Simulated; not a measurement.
# C₆H₁₅Ga: a spread of methods and bases, part 2 of 2

Gaussian basis; the settings change from run to run. The steps go on from the part before.

## (7) RPBE/def2-mTZVPP

Set apart from the defaults: high accuracy.

File in.yaml:

```yaml
crystal:
  periodic: [false, false, false]
  atoms:
    - {symbol: C, position_ang: [-0.927224, -2.495627, 1.350855]}
    - {symbol: C, position_ang: [-1.308862, -1.221078, 0.603990]}
    - {symbol: C, position_ang: [-1.519228, -1.484301, -0.882463]}
    - {symbol: Ga, position_ang: [-0.034337, 0.266718, 0.966563]}
    - {symbol: C, position_ang: [0.601526, 1.498798, -0.463985]}
    - {symbol: C, position_ang: [1.780615, 0.834679, -1.176630]}
    - {symbol: C, position_ang: [0.983225, 2.876997, 0.057625]}
    - {symbol: H, position_ang: [-1.685585, -3.277004, 1.218015]}
    - {symbol: H, position_ang: [-0.811862, -2.325508, 2.424338]}
    - {symbol: H, position_ang: [0.018165, -2.908711, 0.983532]}
    - {symbol: H, position_ang: [-2.260060, -0.861011, 1.024436]}
    - {symbol: H, position_ang: [-2.284951, -2.252182, -1.047829]}
    - {symbol: H, position_ang: [-1.832897, -0.587363, -1.423019]}
    - {symbol: H, position_ang: [-0.602189, -1.845187, -1.359466]}
    - {symbol: H, position_ang: [0.534125, 0.443201, 2.436047]}
    - {symbol: H, position_ang: [-0.213376, 1.605384, -1.189977]}
    - {symbol: H, position_ang: [2.158374, 1.469897, -1.987592]}
    - {symbol: H, position_ang: [1.513193, -0.129193, -1.620135]}
    - {symbol: H, position_ang: [2.621967, 0.663750, -0.495988]}
    - {symbol: H, position_ang: [0.136787, 3.397536, 0.514258]}
    - {symbol: H, position_ang: [1.769544, 2.813053, 0.816306]}
    - {symbol: H, position_ang: [1.363060, 3.517180, -0.748890]}
basis:
  gaussian: {orbitals: def2-mTZVPP}
hamiltonian: {xc: {name: RPBE}}
accuracy: high
output: {forces: true}
```

The run is started by

```bash
$ dft run in.yaml --threads 5 --pin off --events-out ev --progress --plain --max-ram 66560MiB --backend cpu
```

The log of the run:

```text
Functional definition: RPBE
  name "RPBE"
  cite "Hammer, Hansen & Nørskov, Phys. Rev. B 59, 7413 (1999) doi:10.1103/PhysRevB.59.7413"
  cite "Perdew, Burke & Ernzerhof, Phys. Rev. Lett. 77, 3865 (1996) doi:10.1103/PhysRevLett.77.3865"
  parameter kappa = 0.804
  parameter beta = 0.06672455060314922
  exchange = rpbe_x(kappa = kappa, mu = beta*pi^2/3)
  correlation = pbe_c(beta = beta)
5237 factors; integrals over basis functions are off by at most 1.1e-7 eV
mean field evaluation 1: about -58815.8179 eV, gradient 1.1e2 eV
mean field evaluation 2: about -58718.0624 eV, gradient 2.1e2 eV
mean field evaluation 4: about -58844.1552 eV, gradient 1.6e1 eV
mean field evaluation 8: about -58844.7626 eV, gradient 7.2e-1 eV
mean field evaluation 16: about -58844.7640 eV, gradient 1.1e-4 eV
mean field -58844.76400035 eV, -2162.5051905994 hartree, gradient 2.9e-8 eV, S^2 0.000000; 0 other end points of the search recorded, 0 dependent functions left out
the calculation of the forces begins
reference -58844.76400545 eV, -2162.5051907866 hartree; 41, 41 occupied and 184, 184 virtual orbitals, 5237 factors
Total energy: -58844.76400545 eV, -2162.5051907866 hartree
Atom 0 at    -0.927224    -2.495627     1.350855 Å, force     0.053721    -0.187308     0.130819 eV/Å
Atom 1 at    -1.308862    -1.221078     0.603990 Å, force    -0.117250     0.086108     0.074397 eV/Å
Atom 2 at    -1.519228    -1.484301    -0.882463 Å, force    -0.056338    -0.029669    -0.231065 eV/Å
Atom 3 at    -0.034337     0.266718     0.966563 Å, force     0.068323     0.057197     0.278111 eV/Å
Atom 4 at     0.601526     1.498798    -0.463985 Å, force    -0.161960     0.035584    -0.074936 eV/Å
Atom 5 at     1.780615     0.834679    -1.176630 Å, force     0.160667    -0.122202    -0.108445 eV/Å
Atom 6 at     0.983225     2.876997     0.057625 Å, force     0.033423     0.215261     0.076784 eV/Å
Atom 7 at    -1.685585    -3.277004     1.218015 Å, force    -0.192150    -0.226432    -0.012347 eV/Å
Atom 8 at    -0.811862    -2.325508     2.424338 Å, force     0.030135     0.015798     0.298512 eV/Å
Atom 9 at     0.018165    -2.908711     0.983532 Å, force     0.246249    -0.132653    -0.075037 eV/Å
Atom 10 at    -2.260060    -0.861011     1.024436 Å, force    -0.257402     0.089124     0.109437 eV/Å
Atom 11 at    -2.284951    -2.252182    -1.047829 Å, force    -0.208548    -0.199310    -0.069190 eV/Å
Atom 12 at    -1.832897    -0.587363    -1.423019 Å, force    -0.096369     0.216827    -0.166195 eV/Å
Atom 13 at    -0.602189    -1.845187    -1.359466 Å, force     0.215734    -0.098904    -0.149881 eV/Å
Atom 14 at     0.534125     0.443201     2.436047 Å, force     0.073614     0.023931     0.194024 eV/Å
Atom 15 at    -0.213376     1.605384    -1.189977 Å, force    -0.203293     0.037195    -0.190955 eV/Å
Atom 16 at     2.158374     1.469897    -1.987592 Å, force     0.118104     0.148434    -0.229742 eV/Å
Atom 17 at     1.513193    -0.129193    -1.620135 Å, force    -0.037012    -0.251803    -0.139858 eV/Å
Atom 18 at     2.621967     0.663750    -0.495988 Å, force     0.244724    -0.056655     0.155053 eV/Å
Atom 19 at     0.136787     3.397536     0.514258 Å, force    -0.219447     0.164732     0.123596 eV/Å
Atom 20 at     1.769544     2.813053     0.816306 Å, force     0.208184     0.016148     0.202731 eV/Å
Atom 21 at     1.363060     3.517180    -0.748890 Å, force     0.096891     0.198597    -0.195811 eV/Å
Dipole moment:    -0.083519    -0.001153    -0.130856 e Å
```

Wall time 14 s (5 threads of AMD EPYC 7R13, shared host); peak memory 1.6 GiB.

Largest force 0.301 eV/Å, dipole 0.75 D.

## (8) CAM-B3LYP/def2-TZVP

This run has D3(BJ) with three-body dispersion.

Changes to in.yaml since step 7:

```diff
@@ -26,5 +26,3 @@
 basis:
-  gaussian: {orbitals: def2-mTZVPP}
-hamiltonian: {xc: {name: RPBE}}
-accuracy: high
-output: {forces: true}
+  gaussian: {orbitals: def2-TZVP}
+hamiltonian: {xc: {name: CAM-B3LYP}, dispersion: d3bjatm}
```

The run is started by

```bash
$ dft run in.yaml --threads 5 --pin off --events-out ev --progress --plain --max-ram 66560MiB --backend cuda --devices 0, --max-vram 37GiB
```

The log of the run:

```text
Functional definition: CAM-B3LYP
  name "CAM-B3LYP"
  cite "Yanai, Tew & Handy, Chem. Phys. Lett. 393, 51 (2004) doi:10.1016/j.cplett.2004.06.011"
  cite "Iikura, Tsuneda, Yanai & Hirao, J. Chem. Phys. 115, 3540 (2001) doi:10.1063/1.1383587"
  cite "Becke, Phys. Rev. A 38, 3098 (1988) doi:10.1103/PhysRevA.38.3098"
  cite "Lee, Yang & Parr, Phys. Rev. B 37, 785 (1988) doi:10.1103/PhysRevB.37.785"
  cite "Vosko, Wilk & Nusair, Can. J. Phys. 58, 1200 (1980) doi:10.1139/p80-159"
  parameter alpha = 0.19
  parameter beta = 0.46
  parameter omega = 0.33/bohr
  parameter ac = 0.81
  # Exact exchange under (alpha + beta erf(omega r))/r, Becke's under what is left of 1/r.
  exchange = (1 - alpha - beta)*b88_x + beta*b88_x_sr(omega) + alpha*exact_x + beta*exact_x_lr(omega)
  correlation = (1 - ac)*vwn5_c + ac*lyp_c
2143 factors; their error is unknown
630 factors; integrals over basis functions are off by at most 1.2e-5 eV
mean field evaluation 1: about -58830.4959 eV, gradient 8.5e1 eV
mean field evaluation 2: about -58828.5419 eV, gradient 9.1e1 eV
mean field evaluation 4: about -58846.1877 eV, gradient 4.3e0 eV
mean field evaluation 8: about -58846.2103 eV, gradient 6.2e-2 eV
mean field evaluation 16: about -58846.3004 eV, gradient 1.0e-4 eV
mean field -58846.30038150 eV, -2162.5616515652 hartree, gradient 4.0e-5 eV, S^2 0.000000; 0 other end points of the search recorded, 0 dependent functions left out
reference -58846.30057152 eV, -2162.5616585482 hartree; 41, 41 occupied and 283, 283 virtual orbitals, 2143 factors
Total energy: -58846.71086089 eV, -2162.5767364043 hartree
```

Run time: 16 s. Hardware: 1 × H100 (card shared with other runs) with 5 threads of AMD EPYC 7R13, shared host; peak host memory 1.1 GiB.

## (9) SVWN5/def2-TZVPP

Set apart from the defaults: a grid of angular degree 47, relativity set to scalar, the search for lower states set to light.

Changes to in.yaml since step 8:

```diff
@@ -26,3 +26,5 @@
 basis:
-  gaussian: {orbitals: def2-TZVP}
-hamiltonian: {xc: {name: CAM-B3LYP}, dispersion: d3bjatm}
+  gaussian: {orbitals: def2-TZVPP, final_grid: {core_spheres: 20, valence_spheres: 16, degree: 47}}
+hamiltonian: {xc: {name: SVWN5}, pseudopotentials: {relativity: scalar}}
+scf: {lower_state_search: light}
+output: {forces: true}
```

Same command.

The log of the run:

```text
Functional definition: SVWN5
  name "SVWN5"
  cite "Dirac, Proc. Camb. Phil. Soc. 26, 376 (1930) doi:10.1017/S0305004100016108"
  cite "Slater, Phys. Rev. 81, 385 (1951) doi:10.1103/PhysRev.81.385"
  cite "Vosko, Wilk & Nusair, Can. J. Phys. 58, 1200 (1980) doi:10.1139/p80-159"
  exchange = slater_x
  correlation = vwn5_c
2333 factors; their error is unknown
mean field evaluation 1: about -59078.4192 eV, gradient 1.3e2 eV
mean field evaluation 2: about -58940.3977 eV, gradient 2.5e2 eV
mean field evaluation 4: about -59114.5139 eV, gradient 2.2e1 eV
mean field evaluation 8: about -59115.6564 eV, gradient 1.9e-1 eV
mean field evaluation 16: about -59115.5941 eV, gradient 1.2e-3 eV
mean field -59115.59411510 eV, -2172.4580137410 hartree, gradient 1.3e-5 eV, S^2 0.000000; 0 other end points of the search recorded, 0 dependent functions left out
the calculation of the forces begins
reference -59115.59416877 eV, -2172.4580157134 hartree; 41, 41 occupied and 403, 403 virtual orbitals, 2333 factors
Total energy: -59115.59416877 eV, -2172.4580157134 hartree
Relativity: scalar
Atom 0 at    -0.927224    -2.495627     1.350855 Å, force    -0.089332     0.512816    -0.262926 eV/Å
Atom 1 at    -1.308862    -1.221078     0.603990 Å, force     0.451427    -0.121017    -0.175321 eV/Å
Atom 2 at    -1.519228    -1.484301    -0.882463 Å, force     0.118492     0.151181     0.561937 eV/Å
Atom 3 at    -0.034337     0.266718     0.966563 Å, force    -0.067551    -0.044796    -0.245481 eV/Å
Atom 4 at     0.601526     1.498798    -0.463985 Å, force     0.357456    -0.063068     0.351943 eV/Å
Atom 5 at     1.780615     0.834679    -1.176630 Å, force    -0.459997     0.175597     0.345653 eV/Å
Atom 6 at     0.983225     2.876997     0.057625 Å, force    -0.184292    -0.552604    -0.142644 eV/Å
Atom 7 at    -1.685585    -3.277004     1.218015 Å, force    -0.200620    -0.177424    -0.057105 eV/Å
Atom 8 at    -0.811862    -2.325508     2.424338 Å, force     0.036101     0.052481     0.267848 eV/Å
Atom 9 at     0.018165    -2.908711     0.983532 Å, force     0.223998    -0.089711    -0.101902 eV/Å
Atom 10 at    -2.260060    -0.861011     1.024436 Å, force    -0.183671     0.131592     0.114624 eV/Å
Atom 11 at    -2.284951    -2.252182    -1.047829 Å, force    -0.185732    -0.199747    -0.016352 eV/Å
Atom 12 at    -1.832897    -0.587363    -1.423019 Å, force    -0.066914     0.239818    -0.132867 eV/Å
Atom 13 at    -0.602189    -1.845187    -1.359466 Å, force     0.249731    -0.091032    -0.105924 eV/Å
Atom 14 at     0.534125     0.443201     2.436047 Å, force    -0.070595    -0.026377    -0.214254 eV/Å
Atom 15 at    -0.213376     1.605384    -1.189977 Å, force    -0.228669    -0.018396    -0.149983 eV/Å
Atom 16 at     2.158374     1.469897    -1.987592 Å, force     0.074417     0.192275    -0.190052 eV/Å
Atom 17 at     1.513193    -0.129193    -1.620135 Å, force    -0.079150    -0.254757    -0.110878 eV/Å
Atom 18 at     2.621967     0.663750    -0.495988 Å, force     0.199319    -0.028539     0.179383 eV/Å
Atom 19 at     0.136787     3.397536     0.514258 Å, force    -0.197825     0.121593     0.112451 eV/Å
Atom 20 at     1.769544     2.813053     0.816306 Å, force     0.202795    -0.042280     0.192385 eV/Å
Atom 21 at     1.363060     3.517180    -0.748890 Å, force     0.100611     0.132395    -0.220533 eV/Å
Dipole moment:    -0.086720    -0.003449    -0.135763 e Å
```

Wall time 13 s (1 × H100 (card shared with other runs) with 5 threads of AMD EPYC 7R13, shared host); peak host memory 1.1 GiB.

Largest force 0.602 eV/Å, dipole 0.77 D.

## (10) MP2/aug-pcseg-2

Options: multiplicity 3, restricted open-shell orbitals.

Changes to in.yaml since step 9:

```diff
@@ -26,5 +26,5 @@
 basis:
-  gaussian: {orbitals: def2-TZVPP, final_grid: {core_spheres: 20, valence_spheres: 16, degree: 47}}
-hamiltonian: {xc: {name: SVWN5}, pseudopotentials: {relativity: scalar}}
-scf: {lower_state_search: light}
-output: {forces: true}
+  gaussian: {orbitals: aug-pcseg-2}
+magnetization: {spin_polarized: false, initial_magnetization: 2}
+hamiltonian: {xc: {name: HF}}
+correlation: {method: mp2}
```

Same command.

The log of the run:

```text
Functional definition: HF
  name "HF"
  cite "Fock, Z. Phys. 61, 126 (1930) doi:10.1007/BF01340294"
  parent pbe
  exchange = exact_x
  correlation = 0
3993 factors; integrals over basis functions are off by at most 1.1e-3 eV
mean field evaluation 1: about -58742.8384 eV, gradient 5.0e1 eV
mean field evaluation 2: about -58743.0880 eV, gradient 5.0e1 eV
mean field evaluation 4: about -58751.4326 eV, gradient 5.8e0 eV
mean field evaluation 8: about -58751.6867 eV, gradient 9.6e-1 eV
mean field evaluation 16: about -58751.9206 eV, gradient 8.5e-2 eV
mean field evaluation 32: about -58751.7038 eV, gradient 2.7e0 eV
mean field evaluation 64: about -58738.5885 eV, gradient 5.5e1 eV
mean field evaluation 96: about -58751.6408 eV, gradient 5.3e-1 eV
mean field evaluation 128: about -58751.6534 eV, gradient 1.4e-5 eV
mean field -58751.92070154 eV, -2159.0932622996 hartree, gradient 1.8e-6 eV, S^2 2.000000; 8 other end points of the search recorded, 0 dependent functions left out
mean field evaluation 160: about -58751.9959 eV, gradient 2.4e-1 eV
mean field evaluation 192: about -58751.8486 eV, gradient 2.1e0 eV
mean field evaluation 224: about -58749.2419 eV, gradient 5.9e0 eV
15 core orbitals not correlated: weight in the atoms' cores, before any rotation towards them, 1.000 or more for the frozen orbitals, at most 0.000 for the correlated occupied ones
reference -58751.92070154 eV, -2159.0932622996 hartree; 27, 25 occupied and 638, 640 virtual orbitals, 3993 factors
second order -33.67938939 eV of doubles, -0.08484543 eV of singles
Total energy: -58785.68493636 eV, -2160.3340750430 hartree
```

Wall time 1.7 min (1 × H100 (card shared with other runs) with 5 threads of AMD EPYC 7R13, shared host); peak host memory 1.5 GiB.

## (11) The runs in one table

| level | charge | multiplicity | geometry | functions | energy (eV) | time |
| --- | --- | --- | --- | --- | --- | --- |
| B3LYP/cc-pVTZ-DK | 1 | 2 | relaxed | 433 | -59361.499 | 34 s |
| B2GP-PLYP/ANO-RCC-VTZP | 0 | 1 | relaxed, point charge | 433 | -59348.295 | 37 s |
| B3LYP/cc-pVTZ | -1 | 2 | relaxed | 433 | -58850.344 | 21 s |
| rPW86-PBE/def2-TZVPP | 0 | 1 | relaxed | 444 | -58884.360 | 16 s |
| B3LYP/def2-SVPD | 0 | 1 | relaxed | 278 | -58836.150 | 13 s |
| RPBE/def2-mTZVPP | 0 | 1 | relaxed | 225 | -58844.764 | 14 s |
| CAM-B3LYP/def2-TZVP | 0 | 1 | relaxed | 324 | -58846.711 | 16 s |
| SVWN5/def2-TZVPP | 0 | 1 | relaxed | 444 | -59115.594 | 13 s |
| MP2/aug-pcseg-2 | 0 | 3 | relaxed | 680 | -58785.685 | 1.7 min |

## (12) Outcome

This closing draws on all 2 parts.

| quantity | value |
| --- | --- |
| runs | 9 |
| quickest | B3LYP/def2-SVPD, 13 s |
| slowest | MP2/aug-pcseg-2, 1.7 min |
| spread of total energies, same state and geometry | 279.4 eV |
| dipole, same state and geometry | 0.75 to 0.79 D |

What this shows: MP2/aug-pcseg-2 took 8 times as long as B3LYP/def2-SVPD. The jobs differ in tasks and options as well as level. The totals spread over 279 eV; they can't be compared across methods or bases. Some of these runs are scalar-relativistic and others not, which shifts the totals of all-electron atoms past neon by eV; core potentials, where a basis has them, take the core out of the total altogether. At the PBE0-D4/def2-TZVP geometry and in the same state, runs without warnings or point charges leave forces up to 0.60 eV/Å (SVWN5/def2-TZVPP). At that geometry and state the dipole changes by 6 % between the lowest and highest value.
